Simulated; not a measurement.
**BGeC+ (triplet): the correlation ladder, cc-pVDZ**

How much of the correlation energy of BGeC+ (triplet) does each wave-function method recover here?

The runs use an electronic-structure code, Gaussian basis; cc-pVDZ, core rule «outside noble gas», up to 16 orbitals frozen.

Plan: UHF; CCSD(T) on ROHF; CCSD(T) on UHF; BCCD(T) on ROHF; CISD as a restricted active space (open shells left free, so some higher excitations enter); CCSDT(Q) on ROHF; CCSDT(Q) on UHF; CASSCF and MRCISD+Q, 10 electrons in 10 orbitals; CASSCF and NEVPT2, 10 electrons in 10 orbitals.

29 further runs of the same task are left out: 14 that didn't finish, 15 set aside as unsound or not needed. Runs told in other sessions of the task aren't counted.

### Step 1. The system

The geometry is a PBE0/def2-TZVP stationary point (not a proven minimum) of the parent state, kept for this charge and spin. No spin-orbit coupling is included. The filled d shell of Ge may be among the frozen orbitals whatever the setting's name suggests.

3 atoms, charge 1, spin multiplicity 3.

Atoms are counted from 1 here; the program's logs count them from 0.

Bond lengths: B1–Ge2 1.965 Å, Ge2–C3 1.915 Å. Angles: B1–Ge2–C3 109.9°.

As a file:

```xyz
3

B     0.00000   -0.94250    1.57828
Ge    0.00000    0.26503    0.02843
C     0.00000   -0.75453   -1.59258
```

In the tables R marks a restricted open-shell determinant and U an unrestricted one; 'frontier' is the active space of 10 electrons in 10 orbitals; energies count from the table's Hartree-Fock row.

### Step 2. UHF

in.yaml reads:

```yaml
crystal:
  periodic: [false, false, false]
  atoms:
    - {symbol: B, position_ang: [0.000000, -0.942503, 1.578277]}
    - {symbol: Ge, position_ang: [0.000000, 0.265030, 0.028430]}
    - {symbol: C, position_ang: [0.000000, -0.754527, -1.592575]}
basis:
  gaussian: {orbitals: cc-pVDZ}
total_charge: 1
magnetization: {spin_polarized: true, initial_magnetization: 2}
hamiltonian: {xc: hf}
output: {orbitals: {seedname: orbitals}}
```

Launch:

```
dft run in.yaml --threads 1 --pin off --events-out ev --progress --plain --max-ram 2393MiB
```

The program printed:

```text
Functional definition: HF
  name "HF"
  cite "Fock, Z. Phys. 61, 126 (1930) doi:10.1007/BF01340294"
  parent pbe
  exchange = exact_x
  correlation = 0
595 factors; integrals over basis functions are off by at most 6.9e-4 eV
mean field evaluation 1: about -58151.6009 eV, gradient 2.4e1 eV
mean field evaluation 2: about -58151.6061 eV, gradient 2.4e1 eV
mean field evaluation 4: about -58156.6777 eV, gradient 4.4e0 eV
mean field evaluation 8: about -58157.6010 eV, gradient 3.0e0 eV
mean field evaluation 16: about -58159.6383 eV, gradient 9.3e-4 eV
mean field evaluation 32: about -58159.3508 eV, gradient 4.5e-5 eV
mean field evaluation 64: about -58159.5789 eV, gradient 2.9e-1 eV
mean field evaluation 96: about -58159.3084 eV, gradient 6.2e-1 eV
mean field evaluation 128: about -58159.4975 eV, gradient 5.0e-3 eV
mean field evaluation 160: about -58158.4215 eV, gradient 2.9e0 eV
mean field evaluation 192: about -58158.8404 eV, gradient 5.6e-1 eV
mean field evaluation 224: about -58157.0996 eV, gradient 4.1e0 eV
mean field evaluation 256: about -58157.6412 eV, gradient 2.3e0 eV
mean field evaluation 288: about -58156.6309 eV, gradient 3.4e0 eV
mean field evaluation 320: about -58141.7239 eV, gradient 4.3e1 eV
mean field evaluation 352: about -58158.8006 eV, gradient 2.1e0 eV
mean field evaluation 384: about -58158.7174 eV, gradient 1.2e-2 eV
mean field evaluation 416: about -58149.8355 eV, gradient 1.3e1 eV
mean field -58159.63853898 eV, -2137.3272942886 hartree, gradient 2.2e-5 eV, S^2 3.526167; 11 other end points of the search recorded, 0 dependent functions left out
reference -58159.63853898 eV, -2137.3272942886 hartree; 22, 20 occupied and 33, 35 virtual orbitals, 595 factors
Total energy: -58159.63853898 eV, -2137.3272942886 hartree
```

Wall time 12 s (1 thread of Arm Neoverse V1, shared host).

From the report: ⟨S²⟩ of the determinant 3.526 (pure triplet: 2.00). The determinant of HF (⟨S²⟩ 3.53) is far from a pure spin state, so its energy mixes those of several spin states; that is harmless only where they are near-degenerate.

### Step 3. CCSD(T) on ROHF

in.yaml, as its differences from that of step 2:

```diff
@@ -9,4 +9,3 @@
 total_charge: 1
-magnetization: {spin_polarized: true, initial_magnetization: 2}
-hamiltonian: {xc: hf}
-output: {orbitals: {seedname: orbitals}}
+magnetization: {spin_polarized: false, initial_magnetization: 2}
+correlation: {method: ccsd_t, electrons: outside_noble_gas}
```

Launched as before.

The program printed (excerpt; [...] marks lines left out):

```text
Functional definition: HF
  name "HF"
  cite "Fock, Z. Phys. 61, 126 (1930) doi:10.1007/BF01340294"
  parent pbe
[...]
595 factors; integrals over basis functions are off by at most 6.9e-4 eV
[...]
mean field -58158.27448021 eV, -2137.2771660533 hartree, gradient 1.7e-6 eV, S^2 2.000000; 30 other end points of the search recorded, 0 dependent functions left out
[...]
determinant -58158.27448021 eV, -2137.2771660533 hartree, with singles and doubles -58164.92539554 eV, -2137.5215826837 hartree
determinant -58157.56374191 eV, -2137.2510469028 hartree, with singles and doubles -58164.85102129 eV, -2137.5188494804 hartree
determinant -58157.54298330 eV, -2137.2502840379 hartree, with singles and doubles -58164.82877131 eV, -2137.5180318085 hartree
determinant -58157.49930408 eV, -2137.2486788560 hartree, with singles and doubles -58164.96100728 eV, -2137.5228913910 hartree
[...]
determinant -58157.15150445 eV, -2137.2358974554 hartree, with singles and doubles -58164.95479103 eV, -2137.5226629479 hartree
determinant -58156.80401591 eV, -2137.2231274872 hartree, with singles and doubles -58165.04617078 eV, -2137.5260210920 hartree
[...]
unrestricted determinant -58159.63853898 eV, -2137.3272942886 hartree, S^2 3.5262
16 core orbitals not correlated: weight in the atoms' cores, before any rotation towards them, 0.999 or more for the frozen orbitals, at most 0.001 for the correlated occupied ones
reference -58156.80401591 eV, -2137.2231274872 hartree; 6, 4 occupied and 33, 35 virtual orbitals, 595 factors
second order -7.18204826 eV of doubles, -0.19914342 eV of singles
cycle   1  -8.24215331 eV  change    1.6e-6 eV  update   3.8e-6
perturbative correction -0.77707195 eV, -0.0285568674 hartree
WARN: the results are in doubt because among natural orbitals full CI differs from the method by -0.092 eV
Total energy: -58165.82324117 eV, -2137.5545779019 hartree
In doubt: among natural orbitals full CI differs from the method by -0.092 eV
```

Wall time 67 s (1 thread of Arm Neoverse V1, shared host).

From the report: correlation -9.0192 eV; T1 0.096; largest double amplitude 0.17. The program marks this result as in doubt; its last lines say why.

### Step 4. CCSD(T) on UHF

in.yaml, as its differences from that of step 3:

```diff
@@ -9,3 +9,3 @@
 total_charge: 1
-magnetization: {spin_polarized: false, initial_magnetization: 2}
+magnetization: {spin_polarized: true, initial_magnetization: 2}
 correlation: {method: ccsd_t, electrons: outside_noble_gas}
```

The command is unchanged.

The program printed (excerpt; [...] marks lines left out):

```text
Functional definition: HF
  name "HF"
  cite "Fock, Z. Phys. 61, 126 (1930) doi:10.1007/BF01340294"
  parent pbe
[...]
595 factors; integrals over basis functions are off by at most 6.9e-4 eV
[...]
mean field -58159.63853898 eV, -2137.3272942886 hartree, gradient 2.7e-6 eV, S^2 3.526167; 32 other end points of the search recorded, 0 dependent functions left out
determinant -58159.63853898 eV, -2137.3272942886 hartree, with singles and doubles -58165.13115969 eV, -2137.5291443766 hartree
determinant -58159.49750322 eV, -2137.3221113200 hartree, with singles and doubles -58165.02491962 eV, -2137.5252401260 hartree
determinant -58159.49686527 eV, -2137.3220878758 hartree, with singles and doubles -58165.03283066 eV, -2137.5255308514 hartree
determinant -58159.46300288 eV, -2137.3208434561 hartree, with singles and doubles -58165.03415334 eV, -2137.5255794592 hartree
[...]
determinant -58158.67381668 eV, -2137.2918413980 hartree, with singles and doubles -58165.03081790 eV, -2137.5254568839 hartree
determinant -58157.62453125 eV, -2137.2532808695 hartree, with singles and doubles -58165.02391557 eV, -2137.5252032281 hartree
16 core orbitals not correlated: weight in the atoms' cores, before any rotation towards them, 0.999 or more for the frozen orbitals, at most 0.001 for the correlated occupied ones
reference -58159.63853898 eV, -2137.3272942886 hartree; 6, 4 occupied and 33, 35 virtual orbitals, 595 factors
second order -3.91647971 eV of doubles, -0.00000000 eV of singles
cycle   1  -5.58127893 eV  change    5.5e-6 eV  update   5.0e-6
[...]
cycle   4  -5.58125550 eV  change    3.0e-6 eV  update   1.5e-6
perturbative correction -0.43007123 eV, -0.0158048264 hartree
WARN: the results are in doubt because among natural orbitals full CI differs from the method by -0.084 eV
Total energy: -58165.64986572 eV, -2137.5482064716 hartree
In doubt: among natural orbitals full CI differs from the method by -0.084 eV
```

Run time: 75 s. Hardware: 1 thread of Arm Neoverse V1, shared host.

From the report: ⟨S²⟩ of the determinant 3.526 (pure triplet: 2.00); correlation -6.0113 eV; T1 0.104; largest double amplitude 0.10. The determinant of CCSD(T) (⟨S²⟩ 3.53) is far from a pure spin state, so its energy mixes those of several spin states; high orders of coupled cluster remove much of that, low ones don't. The program marks this result as in doubt; its last lines say why.

### Step 5. BCCD(T) on ROHF

in.yaml, as its differences from that of step 4:

```diff
@@ -9,3 +9,3 @@
 total_charge: 1
-magnetization: {spin_polarized: true, initial_magnetization: 2}
-correlation: {method: ccsd_t, electrons: outside_noble_gas}
+magnetization: {spin_polarized: false, initial_magnetization: 2}
+correlation: {method: bccd_t, electrons: outside_noble_gas}
```

The command is unchanged.

The program printed (excerpt; [...] marks lines left out):

```text
Functional definition: HF
  name "HF"
  cite "Fock, Z. Phys. 61, 126 (1930) doi:10.1007/BF01340294"
  parent pbe
[...]
595 factors; integrals over basis functions are off by at most 6.9e-4 eV
[...]
mean field -58158.27448021 eV, -2137.2771660533 hartree, gradient 1.7e-6 eV, S^2 2.000000; 30 other end points of the search recorded, 0 dependent functions left out
[...]
determinant -58158.27448021 eV, -2137.2771660533 hartree, with singles and doubles -58164.92539554 eV, -2137.5215826837 hartree
determinant -58157.56374191 eV, -2137.2510469028 hartree, with singles and doubles -58164.85102129 eV, -2137.5188494804 hartree
determinant -58157.54298330 eV, -2137.2502840379 hartree, with singles and doubles -58164.82877131 eV, -2137.5180318085 hartree
determinant -58157.49930408 eV, -2137.2486788560 hartree, with singles and doubles -58164.96100728 eV, -2137.5228913910 hartree
[...]
determinant -58157.15150445 eV, -2137.2358974554 hartree, with singles and doubles -58164.95479103 eV, -2137.5226629479 hartree
determinant -58156.80401591 eV, -2137.2231274872 hartree, with singles and doubles -58165.04617078 eV, -2137.5260210920 hartree
[...]
unrestricted determinant -58159.63853898 eV, -2137.3272942886 hartree, S^2 3.5262
16 core orbitals not correlated: weight in the atoms' cores, before any rotation towards them, 0.999 or more for the frozen orbitals, at most 0.001 for the correlated occupied ones
reference -58156.80401591 eV, -2137.2231274872 hartree; 6, 4 occupied and 33, 35 virtual orbitals, 595 factors
second order -7.18204826 eV of doubles, -0.19914342 eV of singles
cycle   1  -8.04602924 eV  change    2.0e-1 eV  update   6.7e-2
[...]
cycle  24  -8.32990875 eV  change    1.1e-6 eV  update   6.6e-6
perturbative correction -0.59970827 eV, -0.0220388725 hartree
WARN: the results are in doubt because among natural orbitals full CI differs from the method by -0.106 eV
Total energy: -58165.73363293 eV, -2137.5512848600 hartree
In doubt: among natural orbitals full CI differs from the method by -0.106 eV
```

Wall time 68 s (1 thread of Arm Neoverse V1, shared host).

From the report: correlation -8.9296 eV; largest double amplitude 0.09. Mind the lines of doubt at the end of the log.

[end of part 1 of 2]
